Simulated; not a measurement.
# TiSi: a test of stability by relaxation

Aim: for TiSi, break the symmetry and see whether a relaxation comes back.

Program: an electronic-structure code. Level of theory: DFT r2SCAN, scalar-relativistic, plane waves, PAW. These are calculated values, not measurements.

## 1. The structure to begin with

It takes space group Cmmm (No. 65, orthorhombic). The conventional cell has a = 3.631 Å, b = 4.155 Å, c = 3.814 Å, α = 90.00°, β = 90.00°, γ = 90.00°. Around Ti (site symmetry mmm) lie 8 Si at 2.63 to 2.82 Å and 4 Ti at 2.76 Å. Si (site symmetry mmm) is surrounded by 8 Ti at 2.63 to 2.82 Å and 4 Si at 2.76 Å.

Structure file:

```cif
data_structure
_symmetry_space_group_name_H-M 'Cmmm'
_symmetry_Int_Tables_number 65
_cell_length_a 3.6307
_cell_length_b 4.1550
_cell_length_c 3.8135
_cell_angle_alpha 90.000
_cell_angle_beta 90.000
_cell_angle_gamma 90.000
_cell_volume 57.53
loop_
_atom_site_label
_atom_site_type_symbol
_atom_site_symmetry_multiplicity
_atom_site_Wyckoff_symbol
_atom_site_fract_x
_atom_site_fract_y
_atom_site_fract_z
_atom_site_occupancy
Ti1 Ti 2 b 0.50000 0.00000 0.00000 1
Si1 Si 2 d 0.00000 0.00000 0.50000 1
```

It goes back to an entry of the Materials Project, which need not be the stable form.

It is the result of an earlier relaxation at this level (volume 14.38 Å³/atom; gap on the mesh: none (metal)).

## 2. Zero of energy

The reference gives a free energy of -3144.5165 eV, pressure -0.07 GPa, largest force 0.000 eV/Å and gap on the mesh none (metal). It was computed beforehand with the settings of the runs below.

## 3. Breaking the symmetry

Atom 2 moved 0.75 Å. Displacements in the unstrained cell, with the mean shift removed:

```
atom  ux (Å)  uy (Å)  uz (Å)
 Ti1   0.273   0.176  -0.187
 Si2  -0.273  -0.176   0.187
```

## 4. Single point of the disturbed structure

Contents of input.yaml:

```yaml
crystal:
  lattice:
    - [1.8153525039, -2.0775108116, 0.0]
    - [1.8153525039, 2.0775108116, 0.0]
    - [0.0, 0.0, 3.8135469854]
  atoms:
    - { symbol: Ti, position: [0.5327679796, 0.6176562586, -0.0490256003] }
    - { symbol: Si, position: [-0.0327679796, -0.1176562586, 0.5490256003] }
basis:
  ecutwfc: 500
kpoints:
  mp_grid: { grid: [12, 12, 10] }
hamiltonian:
  xc: r2scan
scf:
  occupations: { method: gaussian, width: 0.15 }
output:
  forces: true
  stress: true
  eigenvalues: true
  write_density: true
  write_potential: true
  elf: true
  volumetric_format: npy
```

Started as:

```console
$ dft run input.yaml --threads 1 --pin off --max-ram 2560MiB --backend cpu --events-out ev --progress --plain --runs-dir out
```

The program printed (excerpt; [...] marks lines left out):

```text
Warning: RAYON_NUM_THREADS=1 ignored (pool sized by the plan → 1); use --threads N
[...]
Pseudopotentials: kind: paw
Pseudopotential: Ti, paw, valence charge 12, recommended cutoff 500 eV (meta_gga), Ti.paw
Pseudopotential: Si, paw, valence charge 4, recommended cutoff 500 eV (meta_gga), Si.paw
Functional definition: r2SCAN
[...]
Crystal: 2 atoms, lattice volume = 28.765 Å³
Basis set: ecut = 500 eV, 729 PW (Γ), exchange–correlation on 96×96×120 points (64 copies of the dense FFT grid, shifted against one another)
Bands: 12, of which v1, the nominal top of the filled ones, is band 8 counted from 1 (7 counted from 0)
Symmetry: 1 space group operations
Space group: P1 (ITA 1), of the structure as read, at distance tolerance 3.1e-5 Å
k-points: 724 of 1440 (time reversal used)
[...]
SCF iter   1: F=—  HF=-3142.230832 eV  |F-HF|=—  |Δ(HF+E_count)|=         —  Δρ=1.46e-2  dr2=5.18e-2  dr2_τ=4.70e-2  ethr=1.77e-3  ⟨swp⟩=5.0  Hψ=52129  notcnv=0
[...]
SCF iter   8: F=-3142.297932 eV  HF=-3142.297932 eV  |F-HF|=5.32e-9  |Δ(HF+E_count)|=   9.55e-8  Δρ=5.71e-6  dr2=5.39e-9  dr2_τ=3.16e-10  ethr=6.25e-10  ⟨swp⟩=9.0  Hψ=56744  notcnv=0
[...]
SCF converged after 8 iterations
Free energy (F): -3142.297932 eV
[...]
E sigma→0 (E₀):  -3142.293692 eV
Entropy (-TS):   -0.008481 eV (-4.241 meV/atom)
Fermi energy:    13.444627 eV
[...]
--- Forces (eV/Å), atoms counted from 1 ---
  atom   1  Ti    -5.24982213    -0.41070978     7.04840233
  atom   2  Si     5.24985961     0.41072013    -7.04842392
[...]
--- Stress (GPa, compression-positive) ---
       30.182735      -8.483919     -34.277779
       -8.483915      11.738363      -4.499657
      -34.277783      -4.499662      52.642126
  P = ⅓ Tr σ = 31.5211 GPa (315.211 kbar)
--- Band table (eV; the first three rows and the last of 724) ---
  k-point 0: bands = ["-45.3055", "-20.7912", "-20.2914", "-20.1339", "1.2728", "10.0447", "11.8102", "12.6166", "14.9754", "16.0650", "16.9296", "19.4240"]
[...]
```

It took 58 s on 1 thread of Arm Neoverse V2, shared host; peak memory 0.71 GiB.

Density in a lattice plane of the grid's cell (edges 2.76 and 3.81 Å, at 0.618 of the third edge), which holds Ti.

Ten even steps from ' ' (0.16 e/Å³) to '@' (10.07 e/Å³):
```
          ::==**%%@@@@@@##==::..    
          ..--**%%@@@@%%**==::      
          ..::==++####**==::..      
            ....::------::..        
                  ......            
                                    
                                    
                                    
                                    
                                    
                                    
                                    
                                    
                                    
                                    
                                    
                  ....              
            ..::--------::..        
          ..::==**####**==::..      
          ..--**%%@@@@%%**==::      
```
Columns run along the first of these edges and rows up along the second, over one cell in 18 and 20 even steps from the bottom left corner. Atoms in the plane (fractional): Ti at (0.53, 0.95).

ELF in the same plane.

Values, 12 rows by 8 columns:
```
0.40 0.27 0.45 0.58 0.11 0.32 0.59 0.27
0.64 0.44 0.31 0.58 0.55 0.56 0.43 0.33
0.80 0.65 0.24 0.22 0.41 0.38 0.32 0.59
0.78 0.72 0.43 0.20 0.23 0.39 0.58 0.71
0.64 0.65 0.55 0.42 0.49 0.67 0.70 0.64
0.53 0.58 0.54 0.49 0.59 0.72 0.70 0.58
0.63 0.59 0.49 0.41 0.49 0.65 0.70 0.66
0.70 0.59 0.40 0.25 0.26 0.44 0.62 0.71
0.65 0.50 0.22 0.09 0.08 0.13 0.31 0.57
0.43 0.28 0.13 0.27 0.43 0.33 0.17 0.25
0.24 0.16 0.27 0.63 0.62 0.62 0.44 0.15
0.23 0.17 0.45 0.59 0.13 0.37 0.63 0.24
```
Columns run along the first of these edges and rows up along the second, over one cell in 8 and 12 even steps from the bottom left corner. Atoms in the plane (fractional): Ti at (0.53, 0.95).

Both are smooth fields of the valence electrons: close to the nuclei they are not physical.

Outside the cores ELF peaks at 0.89 beside Si, off the lines to its neighbours, 1.0 Å from Si.

[end of part 1 of 2]
